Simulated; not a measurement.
# TaN: response to strain

TaN is deformed so: equal xy, yz and zx engineering shear strains of +1 %. What stress and forces result, by LAPW, PAW and all-electron datasets made for the crystal?

Computed with an electronic-structure code (DFT PBE, scalar-relativistic, unless a step's input says otherwise).

## 1. The starting structure

It takes space group P6/mmm (No. 191, hexagonal). Conventional cell: a = 5.185 Å, b = 5.185 Å, c = 2.908 Å, α = 90.00°, β = 90.00°, γ = 120.00°. Around Ta (site symmetry 6/mmm) lie 6 N at 2.59 Å and 2 Ta at 2.91 Å. Around Ta (site symmetry -6m2) lie 6 N at 2.09 Å. N (site symmetry mmm) is surrounded by 6 Ta at 2.09 to 2.59 Å.

Coordinates:

```cif
data_structure
_symmetry_space_group_name_H-M 'P 1'
_symmetry_Int_Tables_number 1
_cell_length_a 5.1850
_cell_length_b 5.1850
_cell_length_c 2.9080
_cell_angle_alpha 90.000
_cell_angle_beta 90.000
_cell_angle_gamma 120.000
_cell_volume 67.71
loop_
_atom_site_label
_atom_site_type_symbol
_atom_site_fract_x
_atom_site_fract_y
_atom_site_fract_z
_atom_site_occupancy
Ta1 Ta 0.00000 0.00000 0.00000 1
Ta2 Ta 0.33333 0.66667 0.50000 1
Ta3 Ta 0.66667 0.33333 0.50000 1
N1 N 0.50000 0.00000 0.00000 1
N2 N 0.50000 0.50000 0.00000 1
N3 N 0.00000 0.50000 0.00000 1
```

Atoms are numbered in the order of the input: Ta1, Ta2, Ta3, N4, N5, N6.

## 2. After the deformation

Space group P6/mmm before, P-1 after.

## 3. LAPW, all electrons

Input file input.yaml:

```yaml
crystal:
  lattice:
    - [5.1849992558, 0.0259249963, 0.0259249963]
    - [-2.5700479225, 4.477378576, 0.0094892072]
    - [0.01454, 0.01454, 2.908]
  atoms:
    - { symbol: Ta, position: [0.0, 0.0, 0.0] }
    - { symbol: Ta, position: [0.3333333333, 0.6666666667, 0.5] }
    - { symbol: Ta, position: [0.6666666667, 0.3333333333, 0.5] }
    - { symbol: "N", position: [0.5, 0.0, 0.0] }
    - { symbol: "N", position: [0.5, 0.5, 0.0] }
    - { symbol: "N", position: [0.0, 0.5, 0.0] }
kpoints:
  mp_grid: { grid: [5, 5, 8] }
  band_path:
    path:
      - [0.0, 0.0, 0.0]
      - [0.0, -0.5, 0.0]
      - [0.0, 0.0, 0.5]
      - [0.0, 0.0, 0.0]
      - [-0.5, 0.0, 0.0]
      - [-0.5, 0.5, -0.5]
      - [0.0, 0.0, 0.0]
      - [-0.5, 0.0, -0.5]
      - [-0.5, 0.5, 0.0]
    npoints: 5
scf:
  occupations: { method: fermi_dirac, width: 0.03 }
hamiltonian:
  xc: pbe
  pseudopotentials: { kind: all_electron, lapw: { basis_error: 0.0005 } }
output:
  forces: true
  stress: true
  eigenvalues: true
```

Launch:

```bash
dft run input.yaml --threads 2 --pin off --max-ram 6144MiB --backend cpu --events-out ev --progress --plain --runs-dir out
```

What it wrote:

```text
LAPW: plane waves up to 10.771 Å⁻¹, error target 5.0e-4 eV per atom; small_component_spin mean_spin; N in spheres of 0.872 Å, 7 of its electrons in bands, Dirac shells []; Ta in spheres of 1.204 Å, 45 of its electrons in bands, Dirac shells []
Engine: dft
Pseudopotentials: kind: all_electron
Pseudopotential: Ta, LAPW, valence charge 45, Koelling and Harmon's equation, gaussian nucleus
Pseudopotential: N, LAPW, valence charge 7, Koelling and Harmon's equation, gaussian nucleus
Functional definition: PBE
  parameter kappa = 0.804
  parameter beta = 0.06672455060314922
  exchange = pbe_x(kappa = kappa, mu = beta*pi^2/3)
  correlation = pbe_c(beta = beta)
Crystal: 6 atoms, lattice volume = 67.700 Å³
Basis set: ecut = 441.97656733009694 eV, 1425 PW (Γ), exchange–correlation at level 2
Bands: 94, of which v1, the nominal top of the filled ones, is band 78 counted from 1 (77 counted from 0)
Symmetry: 2 space group operations
Space group: P-1 (ITA 2), of the structure as read, at distance tolerance 4.1e-5 Å
k-points: 101 of 200
Non-local potential: Ta, projectors of the file, none
Non-local potential: N, projectors of the file, none
Initial density: superposition of atomic densities (chi_scale 0.1, normalization cell, long waves kept (reshape's long-wave potential 0.03 eV rms))
Initial wavefunctions: plane waves of lowest kinetic energy (no species holds an atomic orbital)
Functional: x = pbe(κ = 0.804, μ = 0.2195149727645171), c = pbe(β = 0.06672455060314922)
iter 1 solved again at ethr=1.19e-2 eV; its pass at ethr=1.00e-1 eV (dr2=1.85e1 eV) is discarded
SCF iter   1: F=—  HF=-1278188.702888 eV  |F-HF|=—  |Δ(HF+E_count)|=         —  Δρ=1.48e-1  dr2=1.85e1  ethr=1.19e-2  ⟨swp⟩=2.0  Hψ=58407  notcnv=0
preconditioner: auto → Kerker (q_TF=auto, 3.136 Å⁻¹)  [metal: Δε(μ)=0.048 eV  Ē_g=23.345 eV  σ=0.030 eV  W_gap=0.37  n_scr=32 (ndim 8)  ℏωp=42.8 eV  f_vac=0.000  D(μ)=0.77/eV (n_scr^D=6)]
iter 2 solved again at ethr=6.47e-4 eV; its pass at ethr=1.19e-2 eV (dr2=1.01e0 eV) is discarded
SCF iter   2: F=—  HF=-1278182.181050 eV  |F-HF|=—  |Δ(HF+E_count)|=    6.52e0  Δρ=3.66e-2  dr2=1.01e0  ethr=6.47e-4  ⟨swp⟩=2.0  Hψ=47859  notcnv=0
preconditioner: auto → Resta (q_TF=auto, 3.136 Å⁻¹)  ε∞=4.1  [insulator: Δε(μ)=0.105 eV  Ē_g=24.155 eV  σ=0.030 eV  W_gap=0.54  n_scr=32 (ndim 8)  ℏωp=42.8 eV  f_vac=0.000  D(μ)=0.57/eV (n_scr^D=0)  ε∞_Penn≈4.1]
SCF iter   3: F=—  HF=-1278182.029797 eV  |F-HF|=—  |Δ(HF+E_count)|=         —  Δρ=2.92e-2  dr2=6.89e-1  ethr=6.46e-4  ⟨swp⟩=2.0  Hψ=29632  notcnv=0
the basis was enlarged: its passes take 2.3 MiB over the memory plan, 2 of 2 planned eigensolver slots
SCF iter   4: F=—  HF=-1278182.136426 eV  |F-HF|=—  |Δ(HF+E_count)|=   1.07e-1  Δρ=8.38e-3  dr2=1.06e-1  ethr=4.42e-4  ⟨swp⟩=2.0  Hψ=28912  notcnv=0
SCF iter   5: F=—  HF=-1278181.944561 eV  |F-HF|=—  |Δ(HF+E_count)|=   1.92e-1  Δρ=2.63e-3  dr2=3.57e-3  ethr=6.77e-5  ⟨swp⟩=2.0  Hψ=29997  notcnv=0
SCF iter   6: F=—  HF=-1278181.946119 eV  |F-HF|=—  |Δ(HF+E_count)|=   1.56e-3  Δρ=1.43e-3  dr2=3.55e-3  ethr=2.29e-6  ⟨swp⟩=2.4  Hψ=28472  notcnv=0
SCF iter   7: F=—  HF=-1278181.943735 eV  |F-HF|=—  |Δ(HF+E_count)|=   2.38e-3  Δρ=6.60e-4  dr2=3.80e-4  ethr=2.28e-6  ⟨swp⟩=2.0  Hψ=28390  notcnv=0
SCF iter   8: F=—  HF=-1278181.943676 eV  |F-HF|=—  |Δ(HF+E_count)|=   5.83e-5  Δρ=2.28e-4  dr2=3.62e-5  ethr=2.44e-7  ⟨swp⟩=2.0  Hψ=28392  notcnv=0
SCF iter   9: F=—  HF=-1278181.943668 eV  |F-HF|=—  |Δ(HF+E_count)|=   8.54e-6  Δρ=4.93e-5  dr2=1.50e-6  ethr=2.32e-8  ⟨swp⟩=2.0  Hψ=28392  notcnv=0
SCF iter  10: F=—  HF=-1278181.943668 eV  |F-HF|=—  |Δ(HF+E_count)|=   1.09e-7  Δρ=1.84e-5  dr2=2.80e-7  ethr=9.62e-10  ⟨swp⟩=2.0  Hψ=28392  notcnv=0
SCF iter  11: F=-1278181.943668 eV  HF=-1278181.943668 eV  |F-HF|=6.08e-8  |Δ(HF+E_count)|=   1.94e-7  Δρ=7.45e-6  dr2=5.56e-8  ethr=1.80e-10  ⟨swp⟩=2.0  Hψ=28392  notcnv=0
SCF 1 converged in 11 iterations: F = -1278181.943668 eV  dr2 = 5.56e-8
NSCF: frozen V_eff on 41 k-points
SCF converged after 11 iterations
Free energy (F): -1278181.943668 eV
Harris-Foulkes:  -1278181.943668 eV  (|F-HF|=6.08e-8)
Internal energy: -1278181.940775 eV  (E = F + TS)
E sigma→0 (E₀):  -1278181.942221 eV
Entropy (-TS):   -0.002893 eV (-0.482 meV/atom)
Fermi energy:    24.663182 eV
--- Per-component energies (eV) ---
  E_band       = -17461.175788
  E_kinetic    = 1426279.548640
  E_xc         = -26437.386526
  E_electrostatic = -2678024.102889  (all electrons and nuclei)
  E_smearing   = -0.002893  (= −TS)
  E_closure    = 0.000000  (closes the sum)
  E_atoms      = -1278123.336214  (free atoms, spherical and without spin; not in F)
  Σ components = -1278181.943668   (vs F -1278181.943668, Δ=0.00e0)
  Basis errors (estimates in eV, not in F): energy 2.0e-4 per atom: plane waves 1.8e-4 (1.0e-4 summed), levels above the bands 2.8e-151, relativity 1.5e-8, radial functions 2.2e-5, core shells 5.7e-11; eigenvalues (radial functions only) 1.4e-6; not estimated: angular momenta, meshes, grids; target (lapw.basis_error) 5.0e-4; muffin-tin radii N 0.872 Å, Ta 1.204 Å
--- Forces (eV/Å), atoms counted from 1 ---
  atom   1  Ta     0.00000000     0.00000000     0.00000000
  atom   2  Ta    -0.13353126    -0.00032668     0.00597311
  atom   3  Ta     0.13353126     0.00032668    -0.00597311
  atom   4  N      0.00000000     0.00000000     0.00000000
  atom   5  N      0.00000000     0.00000000     0.00000000
  atom   6  N      0.00000000     0.00000000     0.00000000
  max |Σ_I F_I| component: 0.00e0 eV/Å
--- Stress (GPa, compression-positive) ---
       10.147209      -1.241853      -2.072407
       -1.241853      10.251719      -2.074244
       -2.072407      -2.074244      11.088340
  P = ⅓ Tr σ = 10.4958 GPa (104.958 kbar)
--- Band table (eV; the first three rows and the last of 101) ---
  k-point 0: bands = ["-511.3125", "-511.3125", "-511.1139", "-371.8530", "-371.8530", "-371.8505", "-371.8505", "-371.7991", "-371.7991", "-371.6660", "-371.6639", "-371.5718", "-352.8722", "-352.8670", "-352.8620", "-193.4188", "-193.4188", "-193.4181", "-193.4181", "-193.3841", "-193.3841", "-193.3825", "-193.3825", "-193.3588", "-193.3588", "-193.2398", "-193.2391", "-193.1589", "-193.1570", "-193.1379", "-44.5872", "-44.5389", "-44.1902", "-11.5148", "-11.5062", "-11.1137", "-11.1082", "-10.9018", "-10.7633", "-10.7629", "-10.7530", "-10.0029", "3.6291", "3.6596", "3.6717", "3.6723", "3.6881", "3.6883", "3.6940", "3.6944", "3.7002", "3.7018", "3.7066", "3.7079", "3.7481", "3.7688", "3.8508", "3.8511", "3.9550", "3.9554", "3.9904", "3.9926", "4.0425", "6.2069", "9.4495", "9.4799", "14.3750", "17.4095", "17.4937", "18.4264", "18.4740", "19.0648", "21.4571", "21.6025", "21.6569", "22.1352", "22.5792", "23.3472", "23.4918", "25.4669", "25.4809", "25.9155", "26.8261", "26.8541", "27.7724", "27.9082", "27.9506", "28.3122", "28.3373", "32.6532", "32.6927", "32.8408", "33.7223", "33.8548"]
  k-point 1: bands = ["-511.3125", "-511.3125", "-511.1139", "-371.8530", "-371.8530", "-371.8505", "-371.8505", "-371.7991", "-371.7991", "-371.6660", "-371.6639", "-371.5718", "-352.8722", "-352.8670", "-352.8620", "-193.4188", "-193.4188", "-193.4181", "-193.4181", "-193.3841", "-193.3841", "-193.3825", "-193.3825", "-193.3588", "-193.3587", "-193.2398", "-193.2391", "-193.1589", "-193.1570", "-193.1379", "-44.5802", "-44.5322", "-44.1847", "-11.4916", "-11.4831", "-11.0907", "-11.0841", "-11.0475", "-10.8938", "-10.7599", "-10.7503", "-10.1017", "3.6337", "3.6600", "3.6687", "3.6688", "3.6927", "3.6938", "3.6941", "3.6955", "3.7031", "3.7045", "3.7073", "3.7091", "3.7405", "3.7609", "3.8508", "3.8513", "3.9540", "3.9544", "3.9942", "3.9963", "4.0352", "6.5524", "9.2904", "9.3168", "14.9428", "17.4173", "17.4969", "18.3168", "18.3633", "18.8935", "20.8423", "20.8927", "21.4580", "22.2089", "23.2423", "23.6942", "23.8236", "25.3610", "25.3629", "26.0863", "27.1008", "27.1148", "27.7150", "27.7321", "27.9469", "29.0448", "29.1115", "31.8964", "31.9611", "33.4610", "34.3683", "34.4958"]
  k-point 2: bands = ["-511.3125", "-511.3125", "-511.1139", "-371.8530", "-371.8530", "-371.8505", "-371.8505", "-371.7991", "-371.7991", "-371.6660", "-371.6639", "-371.5718", "-352.8722", "-352.8670", "-352.8620", "-193.4188", "-193.4188", "-193.4181", "-193.4181", "-193.3841", "-193.3841", "-193.3825", "-193.3825", "-193.3587", "-193.3587", "-193.2398", "-193.2391", "-193.1589", "-193.1570", "-193.1379", "-44.5634", "-44.5158", "-44.1714", "-11.4350", "-11.4268", "-11.3868", "-11.1982", "-11.0296", "-11.0224", "-10.7556", "-10.7474", "-10.3344", "3.6418", "3.6566", "3.6596", "3.6637", "3.6933", "3.6950", "3.6971", "3.6993", "3.7095", "3.7105", "3.7213", "3.7239", "3.7241", "3.7434", "3.8508", "3.8517", "3.9516", "3.9520", "4.0033", "4.0054", "4.0186", "7.4439", "8.9099", "8.9272", "16.4288", "17.2307", "17.2952", "17.7480", "18.1712", "18.2128", "20.0871", "20.1395", "22.3991", "22.6271", "23.8810", "23.9001", "24.4494", "24.5505", "24.9564", "26.5500", "27.6779", "27.6980", "28.1170", "28.1707", "28.3967", "30.3912", "30.4501", "30.5647", "30.6538", "34.2260", "35.5235", "35.5331"]
  k-point 100: bands = ["-511.3125", "-511.3125", "-511.1139", "-371.8530", "-371.8530", "-371.8505", "-371.8505", "-371.7991", "-371.7991", "-371.6660", "-371.6639", "-371.5718", "-352.8722", "-352.8670", "-352.8620", "-193.4188", "-193.4188", "-193.4181", "-193.4181", "-193.3841", "-193.3841", "-193.3825", "-193.3825", "-193.3588", "-193.3587", "-193.2398", "-193.2391", "-193.1589", "-193.1570", "-193.1379", "-44.5690", "-44.5431", "-44.1851", "-11.5313", "-11.4235", "-11.1301", "-11.0198", "-11.0047", "-10.9291", "-10.7983", "-10.7715", "-10.1019", "3.6501", "3.6644", "3.6699", "3.6744", "3.6831", "3.6860", "3.6910", "3.6952", "3.6963", "3.7037", "3.7065", "3.7110", "3.7469", "3.7572", "3.8494", "3.8516", "3.9542", "3.9546", "3.9937", "3.9960", "4.0351", "7.1567", "8.5040", "9.3379", "16.0761", "16.3462", "17.7797", "18.2620", "18.8393", "18.9100", "19.1392", "19.9426", "20.8861", "21.8896", "23.8219", "24.2787", "25.6126", "25.6408", "26.0466", "26.7758", "27.2260", "27.3996", "27.7064", "28.4314", "28.5060", "28.5864", "28.7521", "30.5766", "31.1699", "32.3745", "32.9667", "34.6746"]
```

It took 3.3 min on 2 threads of Intel Xeon Platinum 8375C at 2.90GHz (Ice Lake), shared host; peak memory 2 GiB.

In short: pressure 10.50 GPa; no gap; largest force 0.134 eV/Å.

## 4. Frozen-core PAW

Edit input.yaml of step 3 so:

```diff
@@ -14,14 +14,2 @@
   mp_grid: { grid: [5, 5, 8] }
-  band_path:
-    path:
-      - [0.0, 0.0, 0.0]
-      - [0.0, -0.5, 0.0]
-      - [0.0, 0.0, 0.5]
-      - [0.0, 0.0, 0.0]
-      - [-0.5, 0.0, 0.0]
-      - [-0.5, 0.5, -0.5]
-      - [0.0, 0.0, 0.0]
-      - [-0.5, 0.0, -0.5]
-      - [-0.5, 0.5, 0.0]
-    npoints: 5
 scf:
@@ -30,3 +18,3 @@
   xc: pbe
-  pseudopotentials: { kind: all_electron, lapw: { basis_error: 0.0005 } }
+  pseudopotentials: { kind: paw }
 output:
@@ -35 +23,2 @@
   eigenvalues: true
+  efg: { contact_densities: true }
```

Launch:

```bash
dft run input.yaml --threads 2 --pin off --max-ram 6144MiB --backend cpu --events-out ev --progress --plain --runs-dir out
```

What it wrote:

```text
Ta: output.efg is read without spin–orbit coupling, which moves field gradients at and beside such atoms by some per cent and up to a factor of two; PAW files take it under magnetization.noncollinear and magnetization.spin_orbit
[... 1 set-up line as earlier in the session ...]
Pseudopotentials: kind: paw
Pseudopotential: Ta, paw, valence charge 13, recommended cutoff 420 eV (normal)
Pseudopotential: N, paw, valence charge 5, recommended cutoff 420 eV (normal)
[... 5 set-up lines as earlier in the session ...]
Crystal: 6 atoms, lattice volume = 67.700 Å³
Basis set: ecut = 420 eV, 1289 PW (Γ), exchange–correlation on 72×72×40 points (8 copies of the dense FFT grid, shifted against one another)
Bands: 33, of which v1, the nominal top of the filled ones, is band 27 counted from 1 (26 counted from 0)
[... 2 set-up lines as earlier in the session ...]
k-points: 101 of 200
Non-local potential: Ta, projectors of the file, l = 0: 3, l = 1: 2, l = 2: 2, l = 3: 1
Non-local potential: N, projectors of the file, l = 0: 2, l = 1: 2, l = 2: 1
PAW form: soft (Blöchl's): semilocal exchange-correlation on the pseudo side does not see the compensation charge
PAW one-centre angular grid: Ta, 590 points (default); XC on 64 Gauss nodes
PAW one-centre angular grid: N, 110 points (default); XC on 64 Gauss nodes
Initial density: superposition of atomic densities (neutral atoms: chi_scale 0, normalization atom), corrected by the library's trained network
Initial wavefunctions: pseudopotential atomic-orbital guess
[... 1 set-up line as earlier in the session ...]
SCF iter   1: F=—  HF=-30953.031894 eV  |F-HF|=—  |Δ(HF+E_count)|=         —  Δρ=9.92e-3  dr2=1.09e-1  ethr=1.77e-3  ⟨swp⟩=5.9  Hψ=13920  notcnv=0
preconditioner: auto → Kerker (q_TF=auto, 2.627 Å⁻¹)  [metal: Δε(μ)=0.013 eV  Ē_g=9.371 eV  σ=0.030 eV  W_gap=0.11  n_scr=26 (ndim 8)  ℏωp=24.7 eV  f_vac=0.000  D(μ)=1.17/eV (n_scr^D=6)]
SCF iter   2: F=—  HF=-30953.015050 eV  |F-HF|=—  |Δ(HF+E_count)|=   1.68e-2  Δρ=4.30e-3  dr2=1.71e-2  ethr=2.03e-4  ⟨swp⟩=2.0  Hψ=4632  notcnv=0  defer=102
SCF iter   3: F=—  HF=-30953.012583 eV  |F-HF|=—  |Δ(HF+E_count)|=   2.47e-3  Δρ=1.63e-3  dr2=1.94e-3  ethr=3.16e-5  ⟨swp⟩=2.0  Hψ=3852  notcnv=0  defer=108
SCF iter   4: F=—  HF=-30953.012268 eV  |F-HF|=—  |Δ(HF+E_count)|=   3.15e-4  Δρ=4.87e-4  dr2=2.11e-4  ethr=3.59e-6  ⟨swp⟩=2.1  Hψ=4455  notcnv=0  defer=108
SCF iter   5: F=—  HF=-30953.012231 eV  |F-HF|=—  |Δ(HF+E_count)|=   3.62e-5  Δρ=1.54e-4  dr2=9.61e-6  ethr=3.92e-7  ⟨swp⟩=2.0  Hψ=4701  notcnv=0  defer=108
SCF iter   6: F=—  HF=-30953.012231 eV  |F-HF|=—  |Δ(HF+E_count)|=   3.98e-7  Δρ=2.24e-5  dr2=4.22e-7  ethr=1.78e-8  ⟨swp⟩=2.9  Hψ=5912  notcnv=0  defer=108
SCF iter   7: F=-30953.012231 eV  HF=-30953.012231 eV  |F-HF|=7.79e-9  |Δ(HF+E_count)|=   3.72e-8  Δρ=3.74e-6  dr2=1.25e-8  ethr=1.85e-10  ⟨swp⟩=9.3  Hψ=13533  notcnv=0
SCF 1 converged in 7 iterations: F = -30953.012231 eV  dr2 = 1.25e-8
SCF converged after 7 iterations
Free energy (F): -30953.012231 eV
Harris-Foulkes:  -30953.012231 eV  (|F-HF|=7.79e-9)
Internal energy: -30953.009308 eV  (E = F + TS)
E sigma→0 (E₀):  -30953.010769 eV
Entropy (-TS):   -0.002923 eV (-0.487 meV/atom)
Fermi energy:    19.688530 eV
--- Per-component energies (eV) ---
  E_band       = -212.564921
  E_kinetic    = 1500.751922
  E_local      = -2062.263940  (includes V_loc(G=0)·N_el)
  E_nonlocal   = 180.753118
  E_hartree    = 706.469812
  E_xc         = -839.525473
  E_vxc        = -846.660357  (∫ρ·V_xc dr)
  E_paw        = -25572.966446  (= ΣΔE_a)
  E_vpaw       = -398.086633  (= ΣTr[D̂ρ^β])
  E_aug_tail   = 0.000871  (compensation charges beyond the density's cutoff)
  E_ewald      = -4866.229172
  E_smearing   = -0.002923  (= −TS)
  E_closure    = 0.000000  (closes the sum)
  Σ components = -30953.012231   (vs F -30953.012231, Δ=0.00e0)
--- Forces (eV/Å), atoms counted from 1 ---
  atom   1  Ta     0.00000000     0.00000000     0.00000000
  atom   2  Ta    -0.13434813    -0.00034891     0.00603062
  atom   3  Ta     0.13434813     0.00034891    -0.00603062
  atom   4  N      0.00000000     0.00000000     0.00000000
  atom   5  N      0.00000000     0.00000000     0.00000000
  atom   6  N      0.00000000     0.00000000     0.00000000
  max |Σ_I F_I| component: 0.00e0 eV/Å
--- Stress (GPa, compression-positive) ---
       10.077179      -1.241964      -2.087980
       -1.241964      10.183054      -2.089859
       -2.087980      -2.089860      11.096321
  P = ⅓ Tr σ = 10.4522 GPa (104.522 kbar)
--- PAW observables at the nuclei: V_zz in 10²¹ V/m², potentials from the cell's mean, atoms counted from 1 ---
  atom   1  Ta V_zz =   -46.393262   η = 0.0484   by run symmetry: allowed
            electrostatic potential = -14499.282135 V   contact ρ = 8154417.742849 e/Å³
  atom   2  Ta V_zz =   -38.492269   η = 0.0495   by run symmetry: allowed
            electrostatic potential = -14499.671525 V   contact ρ = 8154472.767411 e/Å³
  atom   3  Ta V_zz =   -38.492269   η = 0.0495   by run symmetry: allowed
            electrostatic potential = -14499.671525 V   contact ρ = 8154472.767411 e/Å³
  atom   4  N  V_zz =    +2.974578   η = 0.7778   by run symmetry: allowed
            electrostatic potential = -529.000701 V   contact ρ = 1414.658018 e/Å³
  atom   5  N  V_zz =    +3.004637   η = 0.7784   by run symmetry: allowed
            electrostatic potential = -529.012661 V   contact ρ = 1414.691505 e/Å³
  atom   6  N  V_zz =    +2.940226   η = 0.7754   by run symmetry: allowed
            electrostatic potential = -528.989144 V   contact ρ = 1414.630406 e/Å³
--- Band table (eV; the first three rows and the last of 101) ---
  k-point 0: bands = ["-49.5508", "-49.5023", "-49.1840", "-16.4784", "-16.4702", "-16.0827", "-16.0772", "-15.8641", "-15.7478", "-15.7372", "-15.7246", "-14.9690", "1.2087", "4.4384", "4.4681", "9.3972", "12.4287", "12.5129", "13.4413", "13.4894", "14.0939", "16.4770", "16.6187", "16.6730", "17.1582", "17.6110", "18.3725", "18.5172", "20.4992", "20.5131", "20.9426", "21.8488", "21.8767"]
  k-point 1: bands = ["-49.5439", "-49.4955", "-49.1785", "-16.4552", "-16.4470", "-16.0593", "-16.0529", "-16.0106", "-15.8557", "-15.7449", "-15.7347", "-15.0683", "1.5577", "4.2762", "4.3017", "9.9636", "12.4359", "12.5155", "13.3333", "13.3801", "13.9192", "15.8597", "15.9101", "16.4807", "17.2326", "18.2732", "18.7184", "18.8478", "20.3905", "20.3924", "21.1132", "22.1232", "22.1371"]
  k-point 2: bands = ["-49.5269", "-49.4791", "-49.1653", "-16.3984", "-16.3906", "-16.3509", "-16.1611", "-15.9973", "-15.9901", "-15.7414", "-15.7324", "-15.3018", "2.4540", "3.8901", "3.9061", "11.4471", "12.2487", "12.3133", "12.7693", "13.1902", "13.2320", "15.1065", "15.1589", "17.4241", "17.6526", "18.9084", "18.9275", "19.4715", "19.5726", "19.9870", "21.5762", "22.6996", "22.7198"]
  k-point 100: bands = ["-49.5325", "-49.5066", "-49.1789", "-16.4956", "-16.3883", "-16.0932", "-15.9838", "-15.9694", "-15.8915", "-15.7866", "-15.7584", "-15.0685", "2.1601", "3.4981", "4.3202", "11.0914", "11.3682", "12.8001", "13.2792", "13.8552", "13.9275", "14.1615", "14.9627", "15.9030", "16.9179", "18.8487", "19.3016", "20.6406", "20.6689", "21.0744", "21.8008", "22.2501", "22.4285"]
```

Run time: 6.2 s. Hardware: 2 threads of Intel Xeon Platinum 8375C at 2.90GHz (Ice Lake), shared host; peak memory 0.53 GiB.

Result: pressure 10.45 GPa; no gap; largest force 0.134 eV/Å; Vzz Ta1 -46.4 (η = 0.05), Ta2 -38.5 (η = 0.05), N4 2.97 (η = 0.78), N5 3.00 (η = 0.78) (10²¹ V/m²).

(Continued in part 2 of 2.)
